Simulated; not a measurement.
# SrErAs3: from a guess to a relaxed structure, part 3 of 3

Aim: relax a trial structure of SrErAs3 and see where it ends.

DFT PBE, scalar-relativistic, plane waves, PAW; 4f electrons in the core of a trivalent norm-conserving potential. Earlier steps stand in the parts before.

## (4) Final relaxation

The end of the coarse run is made exact in the group found at a tolerance of 0.06 Å and reduced to its primitive cell.

Input file input.yaml:

```yaml
crystal:
  lattice:
    - [5.3625841369, 0.0, 0.0]
    - [0.0, 5.3625841369, 0.0]
    - [0.0, 0.0, 5.3625841369]
  atoms:
    - { symbol: Sr, position: [0.5, 0.5, 0.5] }
    - { symbol: Er, position: [0.0, 0.0, 0.0] }
    - { symbol: As, position: [0.5, 0.0, 0.0] }
    - { symbol: As, position: [0.0, 0.5, 0.0] }
    - { symbol: As, position: [0.0, 0.0, 0.5] }
basis:
  ecutwfc: 770
kpoints:
  mp_grid: { grid: [8, 8, 8] }
hamiltonian:
  xc: pbe
  pseudopotentials:
    kind: paw
    paw: { Er: "pseudopotentials/pbe/nc/lanthanide_3plus/Er.nc.paw" }
scf:
  occupations: { method: gaussian, width: 0.1 }
output:
  forces: true
  stress: true
  eigenvalues: true
  write_density: true
  write_potential: true
  elf: true
  volumetric_format: npy
relax:
  adjacent_minimum: "off"
  f_tol: 0.01
  max_steps: 80
  cell: { stress_tol: 0.05 }
```

Command:

```sh
dft run input.yaml --threads 1 --pin off --max-ram 2560MiB --backend cpu --events-out ev --progress --plain --runs-dir out
```

Output:

```text
Warning: RAYON_NUM_THREADS=1 ignored (pool sized by the plan → 1); use --threads N
Er: read from a norm-conserving record beside PAW files; such a site has no one-centre terms, and under a hybrid no exact exchange with its core (scaled_semilocal), whatever hamiltonian.pseudopotentials.frozen_core_exchange says
Engine: dft, aarch64-unknown-linux-gnu
Pseudopotentials: kind: paw
Pseudopotential: Sr, paw, valence charge 10, recommended cutoff 420 eV (normal), Sr.paw
Pseudopotential: Er, nc, valence charge 11, recommended cutoff 761.918815 eV (normal), <dir>
Pseudopotential: As, paw, valence charge 15, recommended cutoff 420 eV (normal), As.paw
Functional definition: PBE
  parameter kappa = 0.804
  parameter beta = 0.06672455060314922
  exchange = pbe_x(kappa = kappa, mu = beta*pi^2/3)
  correlation = pbe_c(beta = beta)
Crystal: 5 atoms, lattice volume = 154.213 Å³
Basis set: ecut = 770 eV, 7497 PW (Γ), exchange–correlation on 100×100×100 points (8 copies of the dense FFT grid, shifted against one another)
Bands: 40, of which v1, the nominal top of the filled ones, is band 33 counted from 1 (32 counted from 0)
Symmetry: 48 space group operations
Space group: Pm-3m (ITA 221), of the structure as read, at distance tolerance 5.4e-5 Å
k-points: 35 of 512
Non-local potential: Sr, projectors of the file, l = 0: 3, l = 1: 2, l = 2: 2
Non-local potential: Er, projectors of the file, l = 0: 2, l = 1: 2, l = 2: 2, l = 3: 1
Non-local potential: As, projectors of the file, l = 0: 2, l = 1: 2, l = 2: 3, l = 3: 1
PAW form: soft (Blöchl's): semilocal exchange-correlation on the pseudo side does not see the compensation charge
PAW one-centre angular grid: Sr, 110 points (default); XC on 64 Gauss nodes
PAW one-centre angular grid: As, 590 points (default); XC on 64 Gauss nodes
Initial density: superposition of atomic densities (chi_scale 0.1, normalization cell, long waves kept (reshape's long-wave potential 0.00 eV rms))
Initial wavefunctions: pseudopotential atomic-orbital guess
Functional: x = pbe(κ = 0.804, μ = 0.2195149727645171), c = pbe(β = 0.06672455060314922)
SCF iter   1: F=—  HF=-19345.007130 eV  |F-HF|=—  |Δ(HF+E_count)|=         —  Δρ=4.22e-2  dr2=6.05e0  ethr=3.10e-3  ⟨swp⟩=8.3  Hψ=6547  notcnv=0  defer=1
preconditioner: auto → Kerker (q_TF=auto, 2.368 Å⁻¹)  [metal: Δε(μ)=0.024 eV  Ē_g=6.461 eV  σ=0.100 eV  W_gap=0.14  n_scr=32 (ndim 8)  ℏωp=13.4 eV  f_vac=0.000  D(μ)=4.45/eV (n_scr^D=26)]
SCF iter   2: F=—  HF=-19343.739235 eV  |F-HF|=—  |Δ(HF+E_count)|=    1.27e0  Δρ=2.13e-2  dr2=1.46e0  ethr=3.10e-3  ⟨swp⟩=2.9  Hψ=2278  notcnv=0  defer=56
SCF iter   3: F=—  HF=-19343.313419 eV  |F-HF|=—  |Δ(HF+E_count)|=   4.26e-1  Δρ=5.77e-3  dr2=8.21e-2  ethr=2.21e-3  ⟨swp⟩=4.6  Hψ=2912  notcnv=0  defer=56
SCF iter   4: F=—  HF=-19343.281261 eV  |F-HF|=—  |Δ(HF+E_count)|=   3.22e-2  Δρ=2.95e-3  dr2=2.04e-2  ethr=1.24e-4  ⟨swp⟩=2.5  Hψ=2851  notcnv=0  defer=57
SCF iter   5: F=—  HF=-19343.283228 eV  |F-HF|=—  |Δ(HF+E_count)|=   1.97e-3  Δρ=9.97e-4  dr2=3.07e-3  ethr=3.08e-5  ⟨swp⟩=2.0  Hψ=1784  notcnv=0  defer=57
SCF iter   6: F=—  HF=-19343.283471 eV  |F-HF|=—  |Δ(HF+E_count)|=   2.43e-4  Δρ=3.05e-4  dr2=5.50e-4  ethr=4.65e-6  ⟨swp⟩=2.0  Hψ=1688  notcnv=0  defer=57
SCF iter   7: F=—  HF=-19343.283500 eV  |F-HF|=—  |Δ(HF+E_count)|=   2.89e-5  Δρ=1.11e-4  dr2=5.61e-5  ethr=8.34e-7  ⟨swp⟩=2.0  Hψ=1656  notcnv=0  defer=57
SCF iter   8: F=—  HF=-19343.283288 eV  |F-HF|=—  |Δ(HF+E_count)|=   2.11e-4  Δρ=3.92e-5  dr2=4.82e-6  ethr=8.50e-8  ⟨swp⟩=2.0  Hψ=1611  notcnv=0  defer=57
SCF iter   9: F=-19343.283287 eV  HF=-19343.283287 eV  |F-HF|=6.90e-9  |Δ(HF+E_count)|=   1.10e-6  Δρ=6.81e-6  dr2=8.65e-8  ethr=1.52e-10  ⟨swp⟩=19.2  Hψ=13998  notcnv=0
SCF 1 converged in 9 iterations: F = -19343.283287 eV  dr2 = 8.65e-8
relax step   1: F+E_penalty+E_count = -19343.28328709 eV  Δ(F+E_penalty+E_count) = +0.000e0 eV  max|allowed force component| = 1.083e-29 eV/Å  Δτ_max = 0.0000 Å  P = -0.153 GPa  Ω = 154.213 Å³  (9 SCF iters, dr2 threshold 1.00e-7 eV, accepted)
Crystal: 5 atoms, lattice volume = 153.637 Å³
Basis set: ecut = 770 eV, 7441 PW (Γ), exchange–correlation on 100×100×100 points (8 copies of the dense FFT grid, shifted against one another)
Initial density: handed on by an earlier stage of this run
Initial wavefunctions: those handed on with the density
iter 1 solved again at ethr=3.16e-7 eV; its pass at ethr=3.10e-3 eV (dr2=2.09e-4 eV) is discarded
SCF iter   1: F=—  HF=-19343.283834 eV  |F-HF|=—  |Δ(HF+E_count)|=         —  Δρ=1.90e-4  dr2=1.58e-4  ethr=3.16e-7  ⟨swp⟩=2.0  Hψ=6631  notcnv=0
preconditioner: auto → Kerker (q_TF=auto, 2.370 Å⁻¹)  [metal: Δε(μ)=0.050 eV  Ē_g=6.781 eV  σ=0.100 eV  W_gap=0.28  n_scr=32 (ndim 8)  ℏωp=13.4 eV  f_vac=0.001  D(μ)=2.89/eV (n_scr^D=18)]
SCF iter   2: F=—  HF=-19343.283796 eV  |F-HF|=—  |Δ(HF+E_count)|=   3.81e-5  Δρ=1.06e-4  dr2=5.37e-5  ethr=2.39e-7  ⟨swp⟩=1.9  Hψ=1528  notcnv=0
SCF iter   3: F=—  HF=-19343.283560 eV  |F-HF|=—  |Δ(HF+E_count)|=   2.36e-4  Δρ=2.67e-5  dr2=1.51e-6  ethr=8.13e-8  ⟨swp⟩=2.1  Hψ=1776  notcnv=0
SCF iter   4: F=—  HF=-19343.283559 eV  |F-HF|=—  |Δ(HF+E_count)|=   5.57e-7  Δρ=1.71e-5  dr2=6.54e-7  ethr=2.29e-9  ⟨swp⟩=2.0  Hψ=2487  notcnv=0
SCF iter   5: F=—  HF=-19343.283559 eV  |F-HF|=—  |Δ(HF+E_count)|=   4.40e-8  Δρ=4.85e-6  dr2=7.53e-8  ethr=9.91e-10  ⟨swp⟩=2.4  Hψ=1945  notcnv=0
SCF iter   6: F=-19343.283559 eV  HF=-19343.283559 eV  |F-HF|=2.35e-9  |Δ(HF+E_count)|=   1.77e-8  Δρ=1.49e-6  dr2=6.73e-9  ethr=8.92e-11  ⟨swp⟩=10.8  Hψ=9905  notcnv=0
SCF 2 converged in 6 iterations: F = -19343.283559 eV  dr2 = 6.73e-9
relax step   2: F+E_penalty+E_count = -19343.28355948 eV  Δ(F+E_penalty+E_count) = -2.724e-4 eV  max|allowed force component| = 6.206e-30 eV/Å  Δτ_max = 0.0000 Å  P = +0.007 GPa  Ω = 153.637 Å³  energy of the carried Pulay correction = +7.610e-6 eV  (6 SCF iters, dr2 threshold 5.88e-8 eV, accepted)
Initial wavefunctions: pseudopotential atomic-orbital guess (no wavefunctions were taken with the density)
iter 1 solved again at ethr=7.26e-7 eV; its pass at ethr=3.10e-3 eV (dr2=4.79e-4 eV) is discarded
SCF iter   1: F=—  HF=-19343.283772 eV  |F-HF|=—  |Δ(HF+E_count)|=         —  Δρ=1.87e-6  dr2=8.66e-9  ethr=7.26e-7  ⟨swp⟩=3.2  Hψ=10381  notcnv=0
eigensolver tolerance schedule: the retry pair's looser diagonalisation over-reported the residual by 55324.98 of it (diagonalisation noise at an unbounded share of the residual, at the tolerance the schedule requests for it); recorded, not acted on — ethr = c·dr2/N_el stays at c = 1.0e-1
preconditioner: auto → Kerker (q_TF=auto, 2.370 Å⁻¹)  [metal: Δε(μ)=0.049 eV  Ē_g=6.782 eV  σ=0.100 eV  W_gap=0.27  n_scr=32 (ndim 8)  ℏωp=13.4 eV  f_vac=0.001  D(μ)=2.89/eV (n_scr^D=18)]
SCF iter   2: F=—  HF=-19343.283553 eV  |F-HF|=—  |Δ(HF+E_count)|=   2.19e-4  Δρ=1.34e-6  dr2=3.88e-9  ethr=1.31e-11  ⟨swp⟩=4.9  Hψ=4411  notcnv=0
SCF iter   3: F=—  HF=-19343.283553 eV  |F-HF|=—  |Δ(HF+E_count)|=   1.98e-9  Δρ=7.02e-7  dr2=1.73e-9  ethr=5.87e-12  ⟨swp⟩=2.7  Hψ=2280  notcnv=0
SCF iter   4: F=—  HF=-19343.283553 eV  |F-HF|=—  |Δ(HF+E_count)|=  9.90e-10  Δρ=4.94e-7  dr2=3.06e-10  ethr=2.62e-12  ⟨swp⟩=2.7  Hψ=2568  notcnv=0
SCF iter   5: F=—  HF=-19343.283553 eV  |F-HF|=—  |Δ(HF+E_count)|=  2.91e-11  Δρ=3.67e-7  dr2=1.77e-10  ethr=1.00e-12  ⟨swp⟩=2.0  Hψ=2360  notcnv=0
SCF iter   6: F=—  HF=-19343.283553 eV  |F-HF|=—  |Δ(HF+E_count)|=  7.28e-12  Δρ=2.32e-7  dr2=7.94e-11  ethr=1.00e-12  ⟨swp⟩=1.0  Hψ=1400  notcnv=0
SCF iter   7: F=-19343.283553 eV  HF=-19343.283553 eV  |F-HF|=3.64e-12  |Δ(HF+E_count)|=  1.09e-11  Δρ=8.22e-8  dr2=1.17e-11  ethr=1.00e-12  ⟨swp⟩=8.5  Hψ=7128  notcnv=0
SCF 3 converged in 7 iterations: F = -19343.283553 eV  dr2 = 1.17e-11
relax step   3: F+E_penalty+E_count = -19343.28355276 eV  Δ(F+E_penalty+E_count) = +6.717e-6 eV  max|allowed force component| = 3.918e-30 eV/Å  Δτ_max = 0.0000 Å  P = +0.007 GPa  Ω = 153.637 Å³  stress off target by 6.54e-3 GPa  SCF on the basis re-selected at this cell (its energy is not comparable with the rows above)  (7 SCF iters)
basis re-selected at this cell: Δ(F+E_penalty+E_count) = +6.717e-6 eV, ΔP = -0.000 GPa vs the last step (what re-selecting the basis moved, of the pressure what is left beyond the Pulay correction that the steps carried, after the strain that the cell walked since its last selection, with what the two solves' SCF thresholds leave and, on support functions, any second-order correction that the steps lacked; it is no measure of the basis error at this ecutwfc). This SCF's stress stands 6.54e-3 GPa from its target on what of the cell is left free (relax.cell.stress_tol is 5.00e-2 GPa) and its largest allowed force component is 3.92e-30 eV/Å (relax.f_tol is 1.00e-2 eV/Å): within both
SCF converged after 7 iterations
Free energy (F): -19343.283553 eV
Harris-Foulkes:  -19343.283553 eV  (|F-HF|=3.64e-12)
Internal energy: -19343.269104 eV  (E = F + TS)
E sigma→0 (E₀):  -19343.276329 eV
Entropy (-TS):   -0.014448 eV (-2.890 meV/atom)
Fermi energy:    7.282950 eV
--- Per-component energies (eV) ---
  E_band       = -1077.299139
  E_kinetic    = 855.545295
  E_local      = -7662.647767  (includes V_loc(G=0)·N_el)
  E_nonlocal   = -1817.741381
  E_hartree    = 3747.292054
  E_xc         = -723.360400
  E_vxc        = -605.586223  (∫ρ·V_xc dr)
  E_paw        = -8198.156159  (= ΣΔE_a)
  E_vpaw       = 658.546972  (= ΣTr[D̂ρ^β])
  E_aug_tail   = -0.000010  (compensation charges beyond the density's cutoff)
  E_ewald      = -5544.200736
  E_smearing   = -0.014448  (= −TS)
  E_closure    = 0.000000  (closes the sum)
  Σ components = -19343.283553   (vs F -19343.283553, Δ=0.00e0)
--- Forces (eV/Å), atoms counted from 1 ---
  atom   1  Sr     0.00000000     0.00000000    -0.00000000
  atom   2  Er    -0.00000000     0.00000000    -0.00000000
  atom   3  As     0.00000000     0.00000000    -0.00000000
  atom   4  As    -0.00000000    -0.00000000    -0.00000000
  atom   5  As    -0.00000000     0.00000000     0.00000000
  max |Σ_I F_I| component: 2.89e-30 eV/Å
--- Stress (GPa, compression-positive) ---
        0.006536      -0.000000       0.000000
       -0.000000       0.006536       0.000000
        0.000000       0.000000       0.006536
  P = ⅓ Tr σ = 0.0065 GPa (0.065 kbar)
--- Band table (eV; the first three rows and the last of 35) ---
  k-point 0: bands = ["-42.2662", "-28.9752", "-27.8009", "-27.8009", "-27.8009", "-27.7986", "-27.7986", "-27.7968", "-27.7329", "-27.7329", "-27.7329", "-27.7289", "-27.7289", "-27.7289", "-27.7271", "-27.7271", "-27.7251", "-16.3119", "-16.3119", "-16.3119", "-10.8990", "-10.8990", "-10.8990", "-3.6410", "-2.3489", "-2.3489", "5.0807", "5.0807", "5.0807", "7.1343", "7.1343", "7.1343", "8.3428", "8.3428", "8.3428", "8.9202", "8.9641", "8.9641", "8.9641", "9.6735"]
  k-point 1: bands = ["-42.2661", "-28.9751", "-27.8009", "-27.8009", "-27.8009", "-27.7986", "-27.7985", "-27.7969", "-27.7329", "-27.7327", "-27.7327", "-27.7290", "-27.7290", "-27.7289", "-27.7274", "-27.7271", "-27.7253", "-16.3132", "-16.3117", "-16.3117", "-10.9006", "-10.8988", "-10.8988", "-3.5847", "-2.3442", "-2.3430", "4.9661", "5.1053", "5.1053", "6.8922", "6.8922", "6.9409", "7.7041", "8.1802", "8.1802", "9.0111", "9.2757", "9.4759", "9.4759", "9.7963"]
  k-point 2: bands = ["-42.2660", "-28.9751", "-27.8009", "-27.8009", "-27.8009", "-27.7986", "-27.7984", "-27.7970", "-27.7329", "-27.7323", "-27.7323", "-27.7295", "-27.7295", "-27.7289", "-27.7285", "-27.7271", "-27.7256", "-16.3163", "-16.3113", "-16.3113", "-10.9047", "-10.8985", "-10.8985", "-3.4405", "-2.3331", "-2.3326", "4.7535", "5.1835", "5.1835", "6.4232", "6.4232", "6.5817", "6.6474", "8.0439", "8.0439", "9.1414", "9.9482", "10.1778", "10.3985", "10.3985"]
  k-point 34: bands = ["-42.2651", "-28.9748", "-27.8014", "-27.8006", "-27.8006", "-27.7980", "-27.7980", "-27.7980", "-27.7328", "-27.7328", "-27.7328", "-27.7304", "-27.7304", "-27.7304", "-27.7288", "-27.7288", "-27.7288", "-16.3180", "-16.3180", "-16.3180", "-10.9060", "-10.9060", "-10.9060", "-2.2354", "-2.2354", "-2.2354", "3.1852", "4.2083", "4.2083", "4.2083", "5.4146", "5.4146", "8.5925", "8.5925", "8.5925", "9.0046", "10.6950", "10.6950", "10.6950", "11.4547"]
--- Relaxed structure (2 steps of the walk, 2 accepted, 1 SCFs on fresh bases) ---
  F+E_penalty+E_count = -19343.28355276 eV   max|allowed force component| = 3.918e-30 eV/Å   (the final SCF, on the basis selected at the relaxed cell)
  cell:  # Å, volume = 153.6372 Å³
    - [5.355896133123662, 9.62964972193618e-35, 0.0]
    - [-9.62964972193618e-35, 5.355896133123662, -1.6049416203226965e-35]
    - [0.0, -1.6049416203226965e-35, 5.355896133123662]
  atoms:
    - { symbol: Sr, position: [0.5, 0.5, 0.5] }
    - { symbol: Er, position: [-6.13534489654364e-36, 3.404368204789457e-36, 4.30222355550316e-36] }
    - { symbol: As, position: [0.5, -1.9790228355314536e-35, -2.4316915748496123e-36] }
    - { symbol: As, position: [2.9778869132004477e-35, 0.5, -1.683478782588193e-36] }
    - { symbol: As, position: [2.753423075522022e-35, 1.0138283335142229e-35, 0.5] }
```

Wall time 1.9 min (1 thread of Arm Neoverse V1, shared host); peak memory 0.71 GiB.

Relaxation path:

```csv
step,energy from step 1 (eV/cell),largest force component (eV/Å),pressure (GPa),volume (Å³)
1,0.0000,0.0000,-0.15,154.21
2,-0.0003,0.0000,0.01,153.64
3,-0.0003,0.0000,0.01,153.64
```

Step 1 is the start. Step 3 repeats the geometry before it on a plane-wave basis chosen anew for that cell, so its energy need not be comparable with the rows above.

|  | before | after | change |
| --- | --- | --- | --- |
| a (Å) | 5.363 | 5.356 | -0.1 % |
| b (Å) | 5.363 | 5.356 | -0.1 % |
| c (Å) | 5.363 | 5.356 | -0.1 % |
| volume (Å³/atom) | 30.84 | 30.73 | -0.4 % |
| shortest distance (Å) | 2.681 | 2.678 | -0.1 % |
| space group (0.01 Å) | Pm-3m | Pm-3m | same |

The run keeps the 48 symmetry operations of the start, so it could not have lowered the symmetry.

Density in a lattice plane of the grid's cell (edges 5.36 and 5.36 Å, at 0.000 of the third edge), which holds Er and As.

Ten even steps from ' ' (0.02 e/Å³) to '@' (31.50 e/Å³):
```
                    ..==**==..                  
                      ......                    
                                                
                                                
                                                
                                                
                                                
....                                          ..
**==..                                      ..==
@@##::                                      ::##
**==..                                      ..==
....                                          ..
                                                
                                                
                                                
                                                
                                                
                      ......                    
                    ..==**==..                  
                    ::##@@##::                  
```
Columns run along the first of these edges and rows up along the second, over one cell in 24 and 20 even steps from the bottom left corner. Atoms in the plane (fractional): Er at (1.00, 0.00), As at (0.50, 1.00), As at (0.00, 0.50).

ELF in the same plane.

Values, 12 rows by 12 columns:
```
0.69 0.83 0.42 0.36 0.73 0.55 0.32 0.55 0.73 0.36 0.42 0.83
0.62 0.42 0.11 0.28 0.68 0.67 0.63 0.67 0.68 0.28 0.11 0.42
0.39 0.36 0.28 0.24 0.40 0.57 0.60 0.57 0.40 0.24 0.28 0.36
0.75 0.73 0.68 0.40 0.21 0.24 0.29 0.24 0.21 0.40 0.68 0.73
0.37 0.55 0.67 0.57 0.24 0.11 0.09 0.11 0.24 0.57 0.67 0.55
0.31 0.32 0.63 0.60 0.29 0.09 0.05 0.09 0.29 0.60 0.63 0.32
0.37 0.55 0.67 0.57 0.24 0.11 0.09 0.11 0.24 0.57 0.67 0.55
0.75 0.73 0.68 0.40 0.21 0.24 0.29 0.24 0.21 0.40 0.68 0.73
0.39 0.36 0.28 0.24 0.40 0.57 0.60 0.57 0.40 0.24 0.28 0.36
0.62 0.42 0.11 0.28 0.68 0.67 0.63 0.67 0.68 0.28 0.11 0.42
0.69 0.83 0.42 0.36 0.73 0.55 0.32 0.55 0.73 0.36 0.42 0.83
0.00 0.69 0.62 0.39 0.75 0.37 0.31 0.37 0.75 0.39 0.62 0.69
```
Columns run along the first of these edges and rows up along the second, over one cell in 12 and 12 even steps from the bottom left corner. Atoms in the plane (fractional): Er at (1.00, 0.00), As at (0.50, 1.00), As at (0.00, 0.50).

Both are smooth fields of the valence electrons: close to the nuclei they are not physical.

The highest ELF values outside the cores: 0.75 on the As–Er line, 0.9 Å from As.

## (5) Changed: xc_grid 4

Input file input.yaml:

```yaml
crystal:
  lattice:
    - [5.3558961331, 0.0, 0.0]
    - [0.0, 5.3558961331, 0.0]
    - [0.0, 0.0, 5.3558961331]
  atoms:
    - { symbol: Sr, position: [0.5, 0.5, 0.5] }
    - { symbol: Er, position: [0.0, 0.0, 0.0] }
    - { symbol: As, position: [0.5, 0.0, 0.0] }
    - { symbol: As, position: [0.0, 0.5, 0.0] }
    - { symbol: As, position: [0.0, 0.0, 0.5] }
basis:
  ecutwfc: 770
  xc_grid: 4
kpoints:
  mp_grid: { grid: [8, 8, 8] }
hamiltonian:
  xc: pbe
  pseudopotentials:
    kind: paw
    paw: { Er: "pseudopotentials/pbe/nc/lanthanide_3plus/Er.nc.paw" }
scf:
  occupations: { method: gaussian, width: 0.1 }
output:
  forces: true
  eigenvalues: true
  stress: true
```

Command:

```sh
dft run input.yaml --threads 1 --pin off --max-ram 2560MiB --backend cpu --events-out ev --progress --plain --runs-dir out
```

Output, cut to the lines that bear on the results:

```text
Warning: RAYON_NUM_THREADS=1 ignored (pool sized by the plan → 1); use --threads N
Er: read from a norm-conserving record beside PAW files; such a site has no one-centre terms, and under a hybrid no exact exchange with its core (scaled_semilocal), whatever hamiltonian.pseudopotentials.frozen_core_exchange says
[...]
[... 2 set-up lines as earlier in the session ...]
[...]
  atom   2  Er    -0.00000000    -0.00000000    -0.00000000
  atom   3  As    -0.00000000    -0.00000000     0.00000000
  atom   4  As     0.00000000     0.00000000     0.00000000
  atom   5  As     0.00000000     0.00000000    -0.00000000
[...]
--- Stress (GPa, compression-positive) ---
        0.006496      -0.000000       0.000000
        0.000000       0.006496      -0.000000
        0.000000       0.000000       0.006496
  P = ⅓ Tr σ = 0.0065 GPa (0.065 kbar)
--- Band table (eV; the first three rows and the last of 35) ---
[...]
```

Wall time 37 s (1 thread of Arm Neoverse V1, shared host); peak memory 0.95 GiB.

```csv
run,ending,energy change,pressure (GPa),gap (eV),force (eV/Å),cycles,time
step 4,converged,0,0.0,0.00,0.00,-,1.9 min
variant,converged,0.0 meV/atom,0.0,0.00,0.00,9,37 s
```

Changing the numerical grids hardly moves the energy: 0.0 meV/atom.

## (6) Summary of results

The summary covers parts 1 to 3. Changes of volume or cell count from the first structure of part 1.

```
                              quantity                                                                      value
symmetry at the end (tolerance 0.05 Å)                                                space group Pm-3m (No. 221)
                     conventional cell  a = 5.356 Å, b = 5.356 Å, c = 5.356 Å, α = 90.00°, β = 90.00°, γ = 90.00°
                                volume                                                              30.73 Å³/atom
              energy over the elements                                                              -0.45 eV/atom
                       gap on the mesh                                                               none (metal)
```

**Reading.** The space group Pm-3m (No. 221) is kept, and the volume per atom grows by 41.4 % from the first guess. A negative formation energy is needed for stability but isn't enough; other structures and compounds were not set against it here. No finished test with a distortion of lower symmetry is shown, so the end may be a saddle point. The runs treat Er without spin-orbit coupling. The lanthanide's 4f electrons sit in the core of its potential, so it is trivalent by construction and shows no f bands or moments.

